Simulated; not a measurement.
# HfO2: random displacements, part 3 of 3

Aim: for HfO2, compute energies and forces of randomly disturbed cells.

DFT r2SCAN, scalar-relativistic, plane waves, PAW. The steps go on from the part before.

## Step 10: Point rms move = 0.043 Å

File input.yaml:

```yaml
crystal:
  lattice:
    - [3.55801933, 0.0, 0.0]
    - [0.0, 3.55801933, 0.0]
    - [0.0, 0.0, 5.17186121]
  atoms:
    - { symbol: Hf, position: [0.5043427781, 0.5011425978, 0.4978848564] }
    - { symbol: Hf, position: [-0.0034901463, 0.0058078058, 0.0033997573] }
    - { symbol: O, position: [-0.007051371, 0.5020468635, 0.7067568636] }
    - { symbol: O, position: [0.5089962808, -0.0062069604, 0.7933145671] }
    - { symbol: O, position: [0.5055775359, -0.0059453534, 0.3056362257] }
    - { symbol: O, position: [-0.0083750776, 0.5031550467, 0.1930077298] }
basis:
  ecutwfc: 500
kpoints:
  mp_grid: { grid: [6, 6, 6] }
hamiltonian:
  xc: r2scan
scf:
  occupations: { method: gaussian, width: 0.05 }
output:
  forces: true
  stress: true
  eigenvalues: true
```

Started as:

```bash
dft run input.yaml --threads 2 --pin off --max-ram 5120MiB --backend cpu --events-out ev --progress --plain --runs-dir out
```

Output, shortened:

```text
Warning: RAYON_NUM_THREADS=2 ignored (pool sized by the plan → 2); use --threads N
[...]
Pseudopotentials: kind: paw
Pseudopotential: Hf, paw, valence charge 26, recommended cutoff 500 eV (meta_gga), Hf.paw
Pseudopotential: O, paw, valence charge 6, recommended cutoff 500 eV (meta_gga), O.paw
Functional definition: r2SCAN
[...]
Crystal: 6 atoms, lattice volume = 65.473 Å³
[...]
  atom   3  O      0.79450234    -0.22251192    -0.84060329
  atom   4  O     -0.83744978     0.21729163     0.79597949
  atom   5  O     -0.23715351     0.59257830    -0.76319806
  atom   6  O      0.23678105    -0.15070437     0.89798801
[...]
--- Stress (GPa, compression-positive) ---
        0.373708      -0.144190       1.554073
       -0.144189       8.680664      -0.062184
        1.554075      -0.062182       2.800811
  P = ⅓ Tr σ = 3.9517 GPa (39.517 kbar)
--- Band table (eV; the first three rows and the last of 112) ---
[...]
```

Run time: 56 s. Hardware: 2 threads of Intel Xeon at 2.50GHz (Skylake/Cascade Lake), shared host; peak memory 0.65 GiB.

## Step 11: Point rms move = 0.195 Å

File input.yaml:

```yaml
crystal:
  lattice:
    - [3.55801933, 0.0, 0.0]
    - [0.0, 3.55801933, 0.0]
    - [0.0, 0.0, 5.17186121]
  atoms:
    - { symbol: Hf, position: [0.4686334098, 0.4792747159, 0.5012989288] }
    - { symbol: Hf, position: [-0.067105088, -0.0039601498, 0.0030659009] }
    - { symbol: O, position: [-0.000589347, 0.5072753495, 0.6562725257] }
    - { symbol: O, position: [0.5021358178, 0.0088875847, 0.8106392385] }
    - { symbol: O, position: [0.516437111, 0.0101419092, 0.3061158685] }
    - { symbol: O, position: [0.0804880964, 0.4983805905, 0.2226075376] }
basis:
  ecutwfc: 500
kpoints:
  mp_grid: { grid: [6, 6, 6] }
hamiltonian:
  xc: r2scan
scf:
  occupations: { method: gaussian, width: 0.05 }
output:
  forces: true
  stress: true
  eigenvalues: true
  write_density: true
  write_potential: true
  elf: true
  volumetric_format: npy
```

Started as:

```bash
dft run input.yaml --threads 2 --pin off --max-ram 5120MiB --backend cpu --events-out ev --progress --plain --runs-dir out
```

Output:

```text
[... 37 lines left out ...]
SCF 1 converged in 9 iterations: F = -33750.729910 eV  dr2 = 1.08e-8
SCF converged after 9 iterations
Free energy (F): -33750.729910 eV
Harris-Foulkes:  -33750.729910 eV  (|F-HF|=7.14e-9)
Internal energy: -33750.729910 eV  (E = F + TS)
E sigma→0 (E₀):  -33750.729910 eV
Fermi energy:    17.449010 eV
--- Per-component energies (eV) ---
  E_band       = 48.442174
  E_kinetic    = 1562.360424
  E_local      = -11730.873110  (includes V_loc(G=0)·N_el)
  E_nonlocal   = -2302.125164
  E_hartree    = 5392.823725
  E_xc         = -864.771349
  E_vxc        = -1014.741139  (∫ρ·V_xc dr)
  E_paw        = -14546.840582  (= ΣΔE_a)
  E_vpaw       = 2692.583715  (= ΣTr[D̂ρ^β])
  E_aug_tail   = 0.004161  (compensation charges beyond the density's cutoff)
  E_vtau       = 55.582980  (kinetic-family band-sum trace: ∫τ·v_τ [+ j·A + Jᵃ·Aᵃ] dr)
  E_ewald      = -11261.823294
  E_core_change = 0.515280  (= ΣΔE_core)
  E_smearing   = -0.000000  (= −TS)
  E_closure    = -0.000000  (closes the sum)
  Σ components = -33750.729910   (vs F -33750.729910, Δ=0.00e0)
--- Forces (eV/Å), atoms counted from 1 ---
  atom   1  Hf     2.97552361     1.19115873    -0.66887994
  atom   2  Hf     4.72396450    -0.03147358     3.02296228
  atom   3  O     -2.60799351     0.23696185     5.11833754
  atom   4  O     -3.56965904     0.11206712    -1.62828314
  atom   5  O      1.66805424    -1.79050819    -0.40802196
  atom   6  O     -3.18976718     0.28181549    -5.43613408
  max |Σ_I F_I| component: 1.23e-4 eV/Å
--- Stress (GPa, compression-positive) ---
       32.759814      -1.542969       6.610583
       -1.542976       4.288835       3.300329
        6.610586       3.300331      18.817899
  P = ⅓ Tr σ = 18.6222 GPa (186.222 kbar)
--- Band table (eV; the first three rows and the last of 112) ---
  k-point 0: bands = ["-47.1984", "-46.2322", "-15.5549", "-15.2420", "-15.1792", "-14.6222", "-14.4322", "-14.3179", "-4.3241", "-2.7800", "-2.2405", "-1.8376", "4.4291", "4.4450", "4.4664", "4.4694", "4.4836", "4.5084", "4.5416", "5.4680", "5.4738", "5.4923", "5.4969", "5.5165", "5.5327", "5.5963", "9.3254", "9.9637", "10.3523", "10.5288", "11.9421", "11.9959", "12.6985", "13.6358", "13.7994", "14.3251", "14.8187", "15.1803", "19.7177", "20.6781", "21.4043", "21.6012", "22.1508", "22.8197", "23.3635", "25.2001"]
  k-point 1: bands = ["-47.1983", "-46.2322", "-15.5441", "-15.2369", "-15.1782", "-14.6400", "-14.4366", "-14.3193", "-4.2120", "-2.8081", "-2.3403", "-1.8477", "4.4296", "4.4448", "4.4665", "4.4677", "4.4835", "4.5085", "4.5382", "5.4680", "5.4737", "5.4897", "5.4956", "5.5160", "5.5321", "5.5920", "9.5591", "9.9536", "10.4229", "10.8009", "11.5723", "11.7952", "13.0145", "13.4288", "13.8522", "14.3391", "14.5058", "15.1045", "19.9130", "20.7162", "21.3857", "21.7042", "22.1973", "23.0424", "23.5235", "25.0566"]
  k-point 2: bands = ["-47.1983", "-46.2322", "-15.5217", "-15.2250", "-15.1760", "-14.6788", "-14.4445", "-14.3220", "-3.9079", "-3.0039", "-2.4649", "-1.8820", "4.4305", "4.4446", "4.4645", "4.4669", "4.4833", "4.5086", "4.5316", "5.4682", "5.4726", "5.4847", "5.4948", "5.5150", "5.5309", "5.5830", "10.0191", "10.2473", "10.6183", "10.9272", "11.3817", "11.5404", "12.5109", "13.4893", "13.7582", "14.0785", "14.3808", "15.0348", "20.3402", "20.7983", "21.2281", "21.9091", "22.3904", "23.5619", "23.8555", "24.6049"]
  k-point 111: bands = ["-47.1874", "-46.2186", "-15.6809", "-15.3751", "-15.2502", "-14.9484", "-14.6593", "-14.4912", "-2.6105", "-2.2674", "-2.1859", "-1.9574", "4.4319", "4.4335", "4.4642", "4.4694", "4.4767", "4.4881", "4.4966", "5.4084", "5.4524", "5.4575", "5.4801", "5.4817", "5.5472", "5.5514", "9.9714", "10.0468", "10.3501", "10.5379", "12.2779", "12.3222", "12.6266", "12.7846", "13.4688", "13.7601", "14.6885", "15.0927", "21.0865", "21.3036", "21.7485", "22.1758", "22.7374", "23.0435", "23.2591", "23.6125"]
```

Run time: 89 s. Hardware: 2 threads of Intel Xeon at 2.50GHz (Skylake/Cascade Lake), shared host; peak memory 0.66 GiB.

Density in a lattice plane of the grid's cell (edges 3.56 and 5.17 Å, at 0.009 of the third edge), which holds Hf and O.

Values in e/Å³, 12 rows by 8 columns:
```
11.70  2.30  0.48  1.26  2.60  1.65  2.93 12.13
 1.27  0.40  0.61  3.47  7.15  3.92  0.99  1.33
 0.11  0.12  0.43  2.49  5.46  2.65  0.51  0.16
 0.05  0.06  0.17  0.59  1.09  0.61  0.18  0.07
 0.03  0.04  0.07  0.15  0.21  0.15  0.07  0.04
 0.03  0.04  0.09  0.22  0.35  0.26  0.11  0.04
 0.03  0.05  0.22  0.96  2.29  1.34  0.33  0.07
 0.05  0.08  0.40  2.76  6.92  4.11  0.68  0.13
 0.12  0.12  0.37  2.21  5.69  3.26  0.67  0.20
 1.54  0.43  0.22  0.58  1.22  0.90  0.70  1.61
13.11  2.65  0.25  0.17  0.24  0.38  3.09 13.68
26.90  5.11  0.40  0.27  0.40  0.60  6.15 28.29
```
Columns run along the first of these edges and rows up along the second, over one cell in 8 and 12 even steps from the bottom left corner. Atoms in the plane (fractional): Hf at (0.93, 0.00), O at (0.50, 0.81), O at (0.52, 0.31).

ELF in the same plane.

Ten even steps from '0' (0.01) to '9' (0.84):
```
9973147898536999
9852389989854699
6421699757973357
1102799635895211
0002799878996200
0001589999985200
0000257888752000
0000012232210000
0000000011000000
0000123444431000
0001367888875200
0002689999997410
0003799756898620
0003799734898520
0002699877997310
2100379999973112
7531136888632467
9973002333125899
9984100110137999
9984113443138998
```
Columns run along the first of these edges and rows up along the second, over one cell in 16 and 20 even steps from the bottom left corner. Atoms in the plane (fractional): Hf at (0.93, 0.00), O at (0.50, 0.81), O at (0.52, 0.31).

Both are smooth fields of the valence electrons: close to the nuclei they are not physical.

The highest ELF values outside the cores: 0.85 in the shell around O, 0.6 Å from O; 0.84 beside O, off the lines to its neighbours, 0.6 Å from O.

## Step 12: At rms move = 0.493 Å

File input.yaml:

```yaml
crystal:
  lattice:
    - [3.55801933, 0.0, 0.0]
    - [0.0, 3.55801933, 0.0]
    - [0.0, 0.0, 5.17186121]
  atoms:
    - { symbol: Hf, position: [0.4101418212, 0.5879116028, 0.5740686569] }
    - { symbol: Hf, position: [0.0995285613, -0.1788573701, 0.0633987701] }
    - { symbol: O, position: [-0.0111409152, 0.4880086356, 0.7241883857] }
    - { symbol: O, position: [0.4579115799, 0.0691061485, 0.761009019] }
    - { symbol: O, position: [0.5828555349, 0.0084001549, 0.2339828712] }
    - { symbol: O, position: [-0.0392965821, 0.5254308283, 0.1433522971] }
basis:
  ecutwfc: 500
kpoints:
  mp_grid: { grid: [6, 6, 6] }
hamiltonian:
  xc: r2scan
scf:
  occupations: { method: gaussian, width: 0.05 }
output:
  forces: true
  stress: true
  eigenvalues: true
```

Started as:

```bash
dft run input.yaml --threads 2 --pin off --max-ram 5120MiB --backend cpu --events-out ev --progress --plain --runs-dir out
```

Output, shortened:

```text
Warning: RAYON_NUM_THREADS=2 ignored (pool sized by the plan → 2); use --threads N
[...]
[... 4 set-up lines as earlier in the session ...]
[...]
Crystal: 6 atoms, lattice volume = 65.473 Å³
[...]
  atom   3  O     -7.43148488     0.79693301     0.00001359
  atom   4  O      1.62933849    -2.33749873    -1.73900569
  atom   5  O     -1.44238554    -0.70631872     3.80886931
  atom   6  O    -38.67512559   -91.14281746    37.18811739
[...]
--- Stress (GPa, compression-positive) ---
       96.729970     107.646418     -56.123543
      107.646430     244.000004     -91.520921
      -56.123561     -91.520945      82.227614
  P = ⅓ Tr σ = 140.9859 GPa (1409.859 kbar)
--- Band table (eV; the first three rows and the last of 112) ---
[...]
```

Run time: 73 s. Hardware: 2 threads of Intel Xeon at 2.50GHz (Skylake/Cascade Lake), shared host; peak memory 0.66 GiB.

## Step 13: Results of the scan

All points in order; energies are free energies above the reference cell:

```csv
rms move (Å),ΔE (meV/atom),largest force (eV/Å),shortest distance (Å),pressure (GPa),gap on the mesh (eV)
0.000,0.0,0.06,2.05,4.1,5.31
0.043,19.6,1.22,2.02,4.0,5.03
0.068,65.5,1.51,1.98,20.7,5.46
0.080,56.6,2.10,1.96,1.0,5.35
0.182,260.0,6.65,1.89,14.3,4.12
0.195,306.2,6.31,1.83,18.6,4.54
0.329,936.9,12.29,1.71,37.0,2.69
0.410,2438.4,24.88,1.67,92.2,0.90
0.493,4389.2,106.28,1.23,141.0,2.01
```

## Step 14: Summary of results

What follows sums up all 3 parts.

| quantity | value |
| --- | --- |
| costliest cell | 4389.2 meV/atom at an rms move of 0.493 Å |

What this shows: The cost runs from 19.6 to 4389.2 meV/atom. Energy over the square of the rms move lies between 7.8 and 18.1 eV/Å² per atom; a harmonic solid under isotropic random moves would keep it roughly constant, while strain and close contacts change it. The gap on the mesh stays between 0.90 and 5.46 eV. Spin-orbit coupling is left out, which matters for the bands of Hf. Where forces pass 15 eV/Å atoms stand far too close, the PAW spheres overlap strongly and those numbers are rough.
